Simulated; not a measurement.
# SiC: interstitial F

What does interstitial F do to the electrons of SiC? The defect is relaxed in a supercell and its densities are compared with the perfect crystal's.

Program: an electronic-structure code. Level of theory: DFT PBE, scalar-relativistic, plane waves, PAW. These are calculated values, not measurements.

## Step 1: The structure to begin with

The structure is hexagonal, space group P6_3mc (No. 186). Conventional cell: a = 3.076 Å, b = 3.076 Å, c = 5.048 Å, α = 90.00°, β = 90.00°, γ = 120.00°. Around Si (site symmetry 3m) lie 4 C at 1.87 to 1.94 Å. C (site symmetry 3m) is surrounded by 4 Si at 1.87 to 1.94 Å.

Coordinates:

```cif
data_structure
_symmetry_space_group_name_H-M 'P 1'
_symmetry_Int_Tables_number 1
_cell_length_a 7.3395
_cell_length_b 7.3395
_cell_length_c 10.5185
_cell_angle_alpha 109.274
_cell_angle_beta 109.274
_cell_angle_gamma 93.089
_cell_volume 496.37
loop_
_atom_site_label
_atom_site_type_symbol
_atom_site_fract_x
_atom_site_fract_y
_atom_site_fract_z
_atom_site_occupancy
Si1 Si 0.83333 0.16667 0.00000 1
Si2 Si 0.33333 0.66667 0.00000 1
Si3 Si 0.16667 0.00000 0.16667 1
Si4 Si 0.66667 0.50000 0.16667 1
Si5 Si 0.50000 0.83333 0.33333 1
Si6 Si 0.00000 0.33333 0.33333 1
Si7 Si 0.83333 0.66667 0.50000 1
Si8 Si 0.33333 0.16667 0.50000 1
Si9 Si 0.16667 0.50000 0.66667 1
Si10 Si 0.66667 0.00000 0.66667 1
Si11 Si 0.50000 0.33333 0.83333 1
Si12 Si 0.00000 0.83333 0.83333 1
Si13 Si 0.41667 0.08333 0.00000 1
Si14 Si 0.91667 0.58333 0.00000 1
Si15 Si 0.75000 0.91667 0.16667 1
Si16 Si 0.25000 0.41667 0.16667 1
Si17 Si 0.08333 0.75000 0.33333 1
Si18 Si 0.58333 0.25000 0.33333 1
Si19 Si 0.41667 0.58333 0.50000 1
Si20 Si 0.91667 0.08333 0.50000 1
Si21 Si 0.75000 0.41667 0.66667 1
Si22 Si 0.25000 0.91667 0.66667 1
Si23 Si 0.08333 0.25000 0.83333 1
Si24 Si 0.58333 0.75000 0.83333 1
C1 C 0.02583 0.35917 0.00000 1
C2 C 0.52583 0.85917 0.00000 1
C3 C 0.35917 0.19250 0.16667 1
C4 C 0.85917 0.69250 0.16667 1
C5 C 0.69250 0.02583 0.33333 1
C6 C 0.19250 0.52583 0.33333 1
C7 C 0.02583 0.85917 0.50000 1
C8 C 0.52583 0.35917 0.50000 1
C9 C 0.35917 0.69250 0.66667 1
C10 C 0.85917 0.19250 0.66667 1
C11 C 0.69250 0.52583 0.83333 1
C12 C 0.19250 0.02583 0.83333 1
C13 C 0.60917 0.27583 0.00000 1
C14 C 0.10917 0.77583 0.00000 1
C15 C 0.94250 0.10917 0.16667 1
C16 C 0.44250 0.60917 0.16667 1
C17 C 0.27583 0.94250 0.33333 1
C18 C 0.77583 0.44250 0.33333 1
C19 C 0.60917 0.77583 0.50000 1
C20 C 0.10917 0.27583 0.50000 1
C21 C 0.94250 0.60917 0.66667 1
C22 C 0.44250 0.10917 0.66667 1
C23 C 0.27583 0.44250 0.83333 1
C24 C 0.77583 0.94250 0.83333 1
```

The runs take a perfect supercell of 48 atoms; the defect goes to fractional position (0.333, 0.417, 0.583).

## Step 2: The perfect supercell

input.yaml

```yaml
crystal:
  lattice:
    - [-4.614, 2.663894, 5.048]
    - [4.614, -2.663894, 5.048]
    - [4.614, 7.991682, -5.048]
  atoms:
    - { symbol: Si, position: [0.833333, 0.166667, 0.0] }
    - { symbol: Si, position: [0.333333, 0.666667, 0.0] }
    - { symbol: Si, position: [0.166666, 0.0, 0.166667] }
    - { symbol: Si, position: [0.666666, 0.5, 0.166667] }
    - { symbol: Si, position: [0.5, 0.833334, 0.333333] }
    - { symbol: Si, position: [0.0, 0.333334, 0.333333] }
    - { symbol: Si, position: [0.833333, 0.666667, 0.5] }
    - { symbol: Si, position: [0.333333, 0.166667, 0.5] }
    - { symbol: Si, position: [0.166666, 0.5, 0.666667] }
    - { symbol: Si, position: [0.666666, 0.0, 0.666667] }
    - { symbol: Si, position: [0.5, 0.333334, 0.833333] }
    - { symbol: Si, position: [0.0, 0.833334, 0.833333] }
    - { symbol: Si, position: [0.416667, 0.083333, 0.0] }
    - { symbol: Si, position: [0.916667, 0.583333, 0.0] }
    - { symbol: Si, position: [0.75, 0.916666, 0.166667] }
    - { symbol: Si, position: [0.25, 0.416666, 0.166667] }
    - { symbol: Si, position: [0.083334, 0.75, 0.333333] }
    - { symbol: Si, position: [0.583334, 0.25, 0.333333] }
    - { symbol: Si, position: [0.416667, 0.583333, 0.5] }
    - { symbol: Si, position: [0.916667, 0.083333, 0.5] }
    - { symbol: Si, position: [0.75, 0.416666, 0.666667] }
    - { symbol: Si, position: [0.25, 0.916666, 0.666667] }
    - { symbol: Si, position: [0.083334, 0.25, 0.833333] }
    - { symbol: Si, position: [0.583334, 0.75, 0.833333] }
    - { symbol: C, position: [0.025833, 0.359167, 0.0] }
    - { symbol: C, position: [0.525833, 0.859167, 0.0] }
    - { symbol: C, position: [0.359166, 0.1925, 0.166667] }
    - { symbol: C, position: [0.859166, 0.6925, 0.166667] }
    - { symbol: C, position: [0.6925, 0.025834, 0.333333] }
    - { symbol: C, position: [0.1925, 0.525834, 0.333333] }
    - { symbol: C, position: [0.025833, 0.859167, 0.5] }
    - { symbol: C, position: [0.525833, 0.359167, 0.5] }
    - { symbol: C, position: [0.359166, 0.6925, 0.666667] }
    - { symbol: C, position: [0.859166, 0.1925, 0.666667] }
    - { symbol: C, position: [0.6925, 0.525834, 0.833333] }
    - { symbol: C, position: [0.1925, 0.025834, 0.833333] }
    - { symbol: C, position: [0.609167, 0.275833, 0.0] }
    - { symbol: C, position: [0.109167, 0.775833, 0.0] }
    - { symbol: C, position: [0.9425, 0.109166, 0.166667] }
    - { symbol: C, position: [0.4425, 0.609166, 0.166667] }
    - { symbol: C, position: [0.275834, 0.9425, 0.333333] }
    - { symbol: C, position: [0.775834, 0.4425, 0.333333] }
    - { symbol: C, position: [0.609167, 0.775833, 0.5] }
    - { symbol: C, position: [0.109167, 0.275833, 0.5] }
    - { symbol: C, position: [0.9425, 0.609166, 0.666667] }
    - { symbol: C, position: [0.4425, 0.109166, 0.666667] }
    - { symbol: C, position: [0.275834, 0.4425, 0.833333] }
    - { symbol: C, position: [0.775834, 0.9425, 0.833333] }
basis:
  ecutwfc: 420
  fft_grid_basis: typed
kpoints:
  mp_grid: { grid: [2, 2, 2] }
hamiltonian:
  xc: pbe
  pseudopotentials: { kind: paw }
scf:
  occupations: { method: gaussian, width: 0.05 }
output:
  forces: true
  stress: false
  eigenvalues: true
  bader: false
  write_density: true
  volumetric_format: npy
```

Run with:

```bash
$ dft run input.yaml --threads 4 --pin off --max-ram 10240MiB --backend cpu --events-out ev --progress --plain --runs-dir out
```

Standard output (excerpt; [...] marks lines left out):

```text
Warning: the atoms were moved onto the symmetric positions of the space group found under crystal.symmetry.tolerance 1.0e-5 (fractional; no operation is sought that the atoms, as they stand in a round, miss by more than twice it, and no atom is moved by as much as it), and the run uses [...]
Warning: RAYON_NUM_THREADS=4 ignored (pool sized by the plan → 4); use --threads N
[...]
Pseudopotentials: kind: paw
Pseudopotential: Si, paw, valence charge 4, recommended cutoff 420 eV (normal), Si.paw
Pseudopotential: C, paw, valence charge 4, recommended cutoff 420 eV (normal), C.paw
Functional definition: PBE
[...]
Crystal: 48 atoms, lattice volume = 496.368 Å³
Basis set: ecut = 420 eV, 9659 PW (Γ), exchange–correlation on 100×100×144 points (8 copies of the dense FFT grid, shifted against one another)
[...]
SCF iter   1: F=—  HF=-21291.196446 eV  |F-HF|=—  |Δ(HF+E_count)|=         —  Δρ=2.39e-3  dr2=3.03e-2  ethr=1.77e-3  ⟨swp⟩=6.0  Hψ=3298  notcnv=0  defer=62
[...]
SCF iter   6: F=-21291.195313 eV  HF=-21291.195313 eV  |F-HF|=3.99e-9  |Δ(HF+E_count)|=   5.56e-7  Δρ=9.91e-7  dr2=3.78e-9  ethr=5.21e-11  ⟨swp⟩=8.4  Hψ=2392  notcnv=0
[...]
SCF converged after 6 iterations
Free energy (F): -21291.195313 eV
[...]
E sigma→0 (E₀):  -21291.195313 eV
Fermi energy:    10.945983 eV
[...]
--- Forces (eV/Å), atoms counted from 1 ---
  atom   1  Si     0.00062708    -0.00036205     0.75303378
  atom   2  Si     0.00062708    -0.00036205     0.75303378
  atom   3  Si     0.00062708    -0.00036205     0.75303378
  atom   4  Si     0.00062708    -0.00036205     0.75303378
  atom   5  Si     0.00062708    -0.00036205     0.75303378
  atom   6  Si     0.00062708    -0.00036205     0.75303378
  atom   7  Si     0.00062708    -0.00036205     0.75303378
  atom   8  Si     0.00062708    -0.00036205     0.75303378
[...]
--- Band table (eV; the first three rows and the last of 5) ---
[...]
```

Wall time 5 s (4 threads of Arm Neoverse V1, shared host); peak memory 1.8 GiB.

## Step 3: Relaxing the defect cell


input.yaml

```yaml
crystal:
  lattice:
    - [-4.614, 2.663894, 5.048]
    - [4.614, -2.663894, 5.048]
    - [4.614, 7.991682, -5.048]
  atoms:
    - { symbol: Si, position: [0.833333, 0.166667, 0.0] }
    - { symbol: Si, position: [0.333333, 0.666667, 0.0] }
    - { symbol: Si, position: [0.166666, 0.0, 0.166667] }
    - { symbol: Si, position: [0.666666, 0.5, 0.166667] }
    - { symbol: Si, position: [0.5, 0.833334, 0.333333] }
    - { symbol: Si, position: [-0.0019498993, 0.3303645795, 0.3314591056] }
    - { symbol: Si, position: [0.833333, 0.666667, 0.5] }
    - { symbol: Si, position: [0.3372821508, 0.1659417986, 0.5040722368], spin: 0.5 }
    - { symbol: Si, position: [0.1650745457, 0.5012365197, 0.6726758936], spin: 0.5 }
    - { symbol: Si, position: [0.666666, 0.0, 0.666667] }
    - { symbol: Si, position: [0.5082121668, 0.3445633414, 0.8383660569] }
    - { symbol: Si, position: [0.0, 0.833334, 0.833333] }
    - { symbol: Si, position: [0.416667, 0.083333, 0.0] }
    - { symbol: Si, position: [0.916667, 0.583333, 0.0] }
    - { symbol: Si, position: [0.75, 0.916666, 0.166667] }
    - { symbol: Si, position: [0.25, 0.416666, 0.166667] }
    - { symbol: Si, position: [0.083334, 0.75, 0.333333] }
    - { symbol: Si, position: [0.583334, 0.25, 0.333333] }
    - { symbol: Si, position: [0.4177673606, 0.5866199934, 0.5034868747] }
    - { symbol: Si, position: [0.916667, 0.083333, 0.5] }
    - { symbol: Si, position: [0.7536837735, 0.4248845772, 0.6774189313] }
    - { symbol: Si, position: [0.25, 0.916666, 0.666667] }
    - { symbol: Si, position: [0.083334, 0.25, 0.833333] }
    - { symbol: Si, position: [0.5839648773, 0.7418224789, 0.8323178906] }
    - { symbol: C, position: [0.025833, 0.359167, 0.0] }
    - { symbol: C, position: [0.525833, 0.859167, 0.0] }
    - { symbol: C, position: [0.359166, 0.1925, 0.166667] }
    - { symbol: C, position: [0.859166, 0.6925, 0.166667] }
    - { symbol: C, position: [0.6925, 0.025834, 0.333333] }
    - { symbol: C, position: [0.1903926506, 0.5286539143, 0.3295903752] }
    - { symbol: C, position: [0.025833, 0.859167, 0.5] }
    - { symbol: C, position: [0.5209494649, 0.3576929554, 0.5012408123] }
    - { symbol: C, position: [0.3519571947, 0.692846202, 0.668974521] }
    - { symbol: C, position: [0.859166, 0.1925, 0.666667] }
    - { symbol: C, position: [0.6962047801, 0.5223873619, 0.8338146016] }
    - { symbol: C, position: [0.1925, 0.025834, 0.833333] }
    - { symbol: C, position: [0.609167, 0.275833, 0.0] }
    - { symbol: C, position: [0.109167, 0.775833, 0.0] }
    - { symbol: C, position: [0.9425, 0.109166, 0.166667] }
    - { symbol: C, position: [0.4425, 0.609166, 0.166667] }
    - { symbol: C, position: [0.275834, 0.9425, 0.333333] }
    - { symbol: C, position: [0.775834, 0.4425, 0.333333] }
    - { symbol: C, position: [0.609167, 0.775833, 0.5] }
    - { symbol: C, position: [0.1083773587, 0.2814024878, 0.5019297419], spin: 0.5 }
    - { symbol: C, position: [0.9425, 0.609166, 0.666667] }
    - { symbol: C, position: [0.4445653951, 0.1091647072, 0.6725303571] }
    - { symbol: C, position: [0.2749230034, 0.4499520196, 0.8367861703] }
    - { symbol: C, position: [0.775834, 0.9425, 0.833333] }
    - { symbol: F, position: [0.3348758078, 0.4159260297, 0.584402372], spin: 0.5 }
magnetization:
  spin_polarized: true
basis:
  ecutwfc: 420
  fft_grid_basis: typed
kpoints:
  mp_grid: { grid: [2, 2, 2] }
hamiltonian:
  xc: pbe
  pseudopotentials: { kind: paw }
scf:
  occupations: { method: gaussian, width: 0.05 }
output:
  forces: true
  stress: false
  eigenvalues: false
  bader: false
  write_density: false
  volumetric_format: npy
  populations: true
relax:
  adjacent_minimum: "off"
  max_steps: 30
  f_tol: 0.05
```

Run with:

```bash
$ dft run input.yaml --threads 4 --pin off --max-ram 10240MiB --backend cpu --events-out ev --progress --plain --runs-dir out
```

Standard output:

```text
settings of this run that can trade accuracy for cost: output.eigenvalues: false. Do not mix this run's numbers with those of runs without the same settings; the input reference describes each key
Warning: RAYON_NUM_THREADS=4 ignored (pool sized by the plan → 4); use --threads N
Engine: dft, aarch64-unknown-linux-gnu
[... 3 set-up lines as earlier in the session ...]
Pseudopotential: F, paw, valence charge 7, recommended cutoff 420 eV (normal), F.paw
[... 1 set-up line as earlier in the session ...]
  parameter kappa = 0.804
  parameter beta = 0.06672455060314922
  exchange = pbe_x(kappa = kappa, mu = beta*pi^2/3)
  correlation = pbe_c(beta = beta)
Crystal: 49 atoms, lattice volume = 496.368 Å³
Basis set: ecut = 420 eV, 9659 PW (Γ), exchange–correlation on 100×100×144 points (8 copies of the dense FFT grid, shifted against one another)
Bands: 150, of which v1, the nominal top of the filled ones, is band 100 counted from 1 (99 counted from 0)
Symmetry: 1 space group operations
Space group: P1 (ITA 1), of the structure as read, at distance tolerance 7.9e-5 Å
Magnetic group: BNS 1.1 (UNI 1), of the structure as read, at distance tolerance 7.9e-5 Å
k-points: 8
Non-local potential: Si, projectors of the file, l = 0: 2, l = 1: 2, l = 2: 2
Non-local potential: C, projectors of the file, l = 0: 2, l = 1: 2, l = 2: 1
Non-local potential: F, projectors of the file, l = 0: 2, l = 1: 2, l = 2: 1
PAW form: soft (Blöchl's): semilocal exchange-correlation on the pseudo side does not see the compensation charge
PAW one-centre angular grid: Si, 110 points (default); XC on 64 Gauss nodes
PAW one-centre angular grid: C, 110 points (default); XC on 64 Gauss nodes
PAW one-centre angular grid: F, 110 points (default); XC on 64 Gauss nodes
Initial density: superposition of atomic densities (chi_scale 0.1, normalization cell, long waves kept (reshape's long-wave potential 0.96 eV rms))
Starting moments: Σ|m| = 2 μB on 4 of 49 sites
Initial wavefunctions: pseudopotential atomic-orbital guess
Functional: x = pbe(κ = 0.804, μ = 0.2195149727645171), c = pbe(β = 0.06672455060314922)
SCF iter   1: F=—  HF=-22159.755036 eV  |F-HF|=—  |Δ(HF+E_count)|=         —  Δρ=1.15e-1 (↑1.15e-1 ↓1.07e-1)  dr2=3.89e2  dr2_m=2.71e-1  M=0.529 μB ∫|m|=0.648 μB  β_m=0.30  ethr=3.10e-3  ⟨swp⟩=6.0  Hψ=11001  notcnv=0  defer=242
preconditioner: auto → Kerker (q_TF=auto, 2.343 Å⁻¹)  [metal: Δε(μ)=0.019 eV  Ē_g=12.818 eV  σ=0.050 eV  W_gap=0.21  n_scr=102 (ndim 8)  ℏωp=23.5 eV  f_vac=0.000  D(μ)=25.21/eV (n_scr^D=220)]
spin=Collinear: Kerker preconditioning applied to the charge; magnetization (m = ρ↑ − ρ↓) channel mixes plain (no charge-response kernel on spin).
SCF iter   2: F=—  HF=-22111.261437 eV  |F-HF|=—  |Δ(HF+E_count)|=    4.85e1  Δρ=5.21e-2 (↑5.21e-2 ↓5.17e-2)  dr2=7.33e1  dr2_m=1.61e-1  M=1.000 μB ∫|m|=1.056 μB  β_m=0.30  ethr=3.10e-3  ⟨swp⟩=4.4  Hψ=5931  notcnv=0  defer=666
preconditioner: auto → Resta (q_TF=auto, 2.343 Å⁻¹)  ε∞=4.5  [insulator: Δε(μ)=0.246 eV  Ē_g=12.488 eV  σ=0.050 eV  W_gap=1.00  n_scr=102 (ndim 8)  ℏωp=23.4 eV  f_vac=0.000  D(μ)=0.01/eV (n_scr^D=0)  ε∞_Penn≈4.5]
spin=Collinear: Resta preconditioning applied to the charge; magnetization (m = ρ↑ − ρ↓) channel mixes plain (no charge-response kernel on spin).
SCF iter   3: F=—  HF=-22095.459536 eV  |F-HF|=—  |Δ(HF+E_count)|=    1.58e1  Δρ=2.64e-2 (↑2.64e-2 ↓2.59e-2)  dr2=2.33e1  dr2_m=8.52e-2  M=1.000 μB ∫|m|=1.050 μB  β_m=0.30  ethr=3.10e-3  ⟨swp⟩=2.9  Hψ=4536  notcnv=0  defer=703
SCF iter   4: F=—  HF=-22090.286075 eV  |F-HF|=—  |Δ(HF+E_count)|=    5.17e0  Δρ=1.34e-2 (↑1.34e-2 ↓1.26e-2)  dr2=4.52e0  dr2_m=4.28e-2  M=1.000 μB ∫|m|=1.046 μB  β_m=0.30  ethr=3.10e-3  ⟨swp⟩=3.5  Hψ=4565  notcnv=0  defer=708
[... 119 lines left out ...]
    - { symbol: Si, position: [0.9121845363858971, 0.08444487430025557, 0.49653190969756045] }
    - { symbol: Si, position: [0.7526089006437451, 0.42044305759960365, 0.6657905846668917] }
    - { symbol: Si, position: [0.24769207101056467, 0.923382572608105, 0.6657755464662343] }
    - { symbol: Si, position: [0.08136020168554758, 0.25369327974228933, 0.8349059219681803] }
    - { symbol: Si, position: [0.5857055333098675, 0.7548628682962653, 0.8333157029895375] }
    - { symbol: C, position: [0.02155369330563431, 0.3574264748778023, 0.0017610637029233933] }
    - { symbol: C, position: [0.5221421121166814, 0.8578010554848595, -0.0006021271372042003] }
    - { symbol: C, position: [0.35547954317611163, 0.1908141037681828, 0.16473257225288437] }
    - { symbol: C, position: [0.8565352231852473, 0.6919059406562152, 0.16683364968632164] }
    - { symbol: C, position: [0.6854863849358673, 0.02131534542641822, 0.32977418204042275] }
    - { symbol: C, position: [0.18861144686653317, 0.5241369184559049, 0.3321608447373126] }
    - { symbol: C, position: [0.020250604224019975, 0.8577359077401678, 0.49861933462316477] }
    - { symbol: C, position: [0.5275050182869504, 0.3552035200302794, 0.49153281228008167] }
    - { symbol: C, position: [0.3529355948773898, 0.7002621721415362, 0.6657761168407971] }
    - { symbol: C, position: [0.8548224214312423, 0.18946344952990604, 0.6657371523287133] }
    - { symbol: C, position: [0.7015784424604602, 0.5293761969186176, 0.8399995391674294] }
    - { symbol: C, position: [0.1873229466765643, 0.024925777379301683, 0.8329409994095462] }
    - { symbol: C, position: [0.605068347484947, 0.2737370036761177, -0.0007850532368574581] }
    - { symbol: C, position: [0.10893560188335538, 0.7775777741987255, 0.0016255862183653935] }
    - { symbol: C, position: [0.9384317293543103, 0.10647105920581673, 0.16455928385316007] }
    - { symbol: C, position: [0.4395881897350006, 0.6076626697055201, 0.1669447029909416] }
    - { symbol: C, position: [0.27167955326065163, 0.9403448469994458, 0.332342603382383] }
    - { symbol: C, position: [0.7731242408703346, 0.4417181784762141, 0.3298766863762818] }
    - { symbol: C, position: [0.6068191010390013, 0.7736858666557269, 0.4979992405948779] }
    - { symbol: C, position: [0.09189618857139883, 0.26784499830275876, 0.4913721998705179] }
    - { symbol: C, position: [0.9397294491160466, 0.6078547076929708, 0.6657803307009077] }
    - { symbol: C, position: [0.4412635480112779, 0.09729637524082263, 0.6657851523874612] }
    - { symbol: C, position: [0.2664205369353806, 0.44224885759130717, 0.8400602415439384] }
    - { symbol: C, position: [0.7744777780690577, 0.9413974442614323, 0.8335756892425885] }
    - { symbol: F, position: [0.4008439414336502, 0.4031751710009007, 0.6655384858161169] }
--- Löwdin populations: 49 sites ---
  site symbol       q [e]    m [muB]
     0     Si      2.9179     0.0000
     1     Si      2.9143    -0.0000
     2     Si      2.9183    -0.0000
     3     Si      2.9185     0.0000
     4     Si      2.9176    -0.0000
     5     Si      2.9141    -0.0000
     6     Si      2.9195    -0.0000
     7     Si      2.8818    -0.0000
     8     Si      2.8789    -0.0000
     9     Si      2.9146    -0.0000
    10     Si      2.8824     0.0000
    11     Si      2.9196    -0.0000
    12     Si      2.9215     0.0000
    13     Si      2.9259     0.0000
    14     Si      2.9205     0.0000
    15     Si      2.9205     0.0000
    16     Si      2.9217    -0.0000
    17     Si      2.9260    -0.0000
    18     Si      2.9387     0.0000
    19     Si      2.9149     0.0000
    20     Si      2.9380     0.0000
    21     Si      2.9188    -0.0000
    22     Si      2.9153    -0.0000
    23     Si      2.9385    -0.0000
    24      C      4.9929    -0.0000
    25      C      4.9853    -0.0000
    26      C      4.9910     0.0000
    27      C      4.9909     0.0000
    28      C      4.9930     0.0000
    29      C      4.9852     0.0000
    30      C      4.9864    -0.0000
    31      C      4.9489     0.0000
    32      C      4.9349     0.0000
    33      C      4.9798    -0.0000
    34      C      4.9494    -0.0000
    35      C      4.9865     0.0000
    36      C      5.0000    -0.0000
    37      C      4.9937    -0.0000
    38      C      4.9917    -0.0000
    39      C      4.9917    -0.0000
    40      C      5.0002     0.0000
    41      C      4.9936    -0.0000
    42      C      4.9862    -0.0000
    43      C      4.9881     0.0000
    44      C      4.9949     0.0000
    45      C      4.9723     0.0000
    46      C      4.9876     0.0000
    47      C      4.9859     0.0000
    48      F      7.4129    -0.0000
  spilling = 0.009946 (of n_electrons = 199.000000)
settings of this run that can trade accuracy for cost: output.eigenvalues: false. Do not mix this run's numbers with those of runs without the same settings; the input reference describes each key
```

It took 2.9 min on 4 threads of Arm Neoverse V1, shared host; peak memory 2.4 GiB.

```csv
step,energy from step 1 (eV),largest force component (eV/Å)
1,0.000,6.283
2,-2.859,3.817
3,-4.110,2.226
4,-4.740,2.111
5,-5.153,1.356
6,-5.526,0.158
7,-5.534,0.038
```

(Part 1 of 3 ends here.)
